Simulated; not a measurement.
# CdPd3 (I4/mmm): convergence test of the plane-wave cutoff, by script

Wanted for CdPd3 (I4/mmm): a convergence test of the plane-wave cutoff.

All numbers are computed with an electronic-structure code, driven from Python. Level of theory: DFT LDA, plane waves, PAW.

### 1 The structure

The structure is tetragonal, space group I4/mmm (No. 139). Conventional cell: a = 4.008 Å, b = 4.008 Å, c = 7.957 Å, α = 90.00°, β = 90.00°, γ = 90.00°. Around Cd (site symmetry 4/mmm) lie 12 Pd at 2.82 to 2.83 Å. Around Pd (site symmetry -4m2) lie 4 Cd at 2.82 Å and 8 Pd at 2.82 to 2.83 Å. Pd (site symmetry 4/mmm) has 8 Pd at 2.82 Å and 4 Cd at 2.83 Å as nearest neighbours.

The script holds or builds the structure itself.

### 2 The code

The input, ecut_cdpd3.py:

```python
"""Cutoff test for CdPd3."""

import warnings

import dft as az
import numpy as np

warnings.simplefilter("ignore", az.DeckWarning)

vectors = np.array([
    [-2.00409, 2.00409, 3.97864],
    [2.00409, -2.00409, 3.97864],
    [2.00409, 2.00409, -3.97864],
])
cell = (
    az.Lattice.of(vectors)
    .atom("Cd", (0.0, 0.0, 0.0))
    .atom("Pd", (0.75, 0.25, 0.5))
    .atom("Pd", (0.25, 0.75, 0.5))
    .atom("Pd", (0.5, 0.5, 0.0))
)

calc = cell.calculation()
calc = calc.functional(az.Functional.LDA)
calc = calc.occupations("Gaussian").kpoints(9, center="gamma")

rows = []
for value in [250, 350, 450, 550]:
    rep = calc.basis(value).run(threads=1, backend="cpu").report
    rows.append((value, rep["free_energy_ev"] / len(rep["lattice"]["sites"]), rep["n_iterations"], rep["n_pw"]))

print(" cutoff (eV)   F/atom (eV)    iterations   plane waves")
for row in rows:
    print(f"{str(row[0]):>12s}  {row[1]:12.5f}  {row[2]:12d}  {row[3]:12d}")

# the last row is the reference
for row in rows[:-1]:
    shift = 1000 * (row[1] - rows[-1][1])
    print(f"{row[0]}: {shift:+.2f} meV/atom" + ("  (within 5 meV)" if abs(shift) < 5 else ""))
```

### 3 The calls as engine input

The engine receives this input (first run):

```yaml
crystal:
  lattice:
    - [-2.00409, 2.00409, 3.97864]
    - [2.00409, -2.00409, 3.97864]
    - [2.00409, 2.00409, -3.97864]
  atoms:
    - { symbol: Cd, position: [0.0, 0.0, 0.0] }
    - { symbol: Pd, position: [0.75, 0.25, 0.5] }
    - { symbol: Pd, position: [0.25, 0.75, 0.5] }
    - { symbol: Pd, position: [0.5, 0.5, 0.0] }
basis:
  ecutwfc: 250.0
kpoints:
  mp_grid:
    grid: [9, 9, 9]
    shift: [0.0, 0.0, 0.0]
hamiltonian:
  xc: lda
scf:
  occupations:
    method: gaussian
```

### 4 The run

Command:

```console
python ecut_cdpd3.py
```

Output:

```text
 cutoff (eV)   F/atom (eV)    iterations   plane waves
         250   -7161.35689             8           575
         350   -7163.14013             7           953
         450   -7163.15264             7          1393
         550   -7163.15328             7          1855
250: +1796.39 meV/atom
350: +13.15 meV/atom
450: +0.64 meV/atom  (within 5 meV)
```

Run time: 27 s. Hardware: 1 thread of Arm Neoverse V2, shared host; peak memory 0.54 GiB.

### 5 Inputs of later runs

The engine's inputs for the other runs:

Run 2, against run 1:

```diff
@@ -12 +12 @@
-  ecutwfc: 250.0
+  ecutwfc: 350.0
```

Run 3, against run 1:

```diff
@@ -12 +12 @@
-  ecutwfc: 250.0
+  ecutwfc: 450.0
```

Run 4, against run 1:

```diff
@@ -12 +12 @@
-  ecutwfc: 250.0
+  ecutwfc: 550.0
```

### 6 Run by run

The 4 runs, in the order started:

```csv
run,cutoff (eV),energy from run 4 (meV/atom),SCF cycles,CPU time (s)
1,250,1796.39,8,3.6
2,350,13.15,7,4.9
3,450,0.64,7,7.6
4,550,0.00,7,9.5
```

Energies are free energies F = E - TS of the smeared occupations. 

### 7 What came out

| quantity | value |
| --- | --- |
| runs compared | 4 |
| last run but one, from the last | +0.64 meV/atom |
| within 5 meV/atom of the last run from | 450 |

In words: Runs 1, 2: each has a cutoff under the recommended one, so what rests on them isn't a property of the system. From 450 eV on it stays within 5 meV an atom of the value at 550 eV; the first row (250 eV) is off by 1796.4 meV and the last but one by 0.64 meV. The energy falls steadily, as expected when plane waves are added. The last run costs about 2.7 times the first. Caveats:
- Spin is left out of this run.
- This cell is a computed structure, which may not be the phase found in nature.
- Shifts are counted from the last row, which is itself no proven limit.
- The script silences the warnings on its input, which a real study should read.
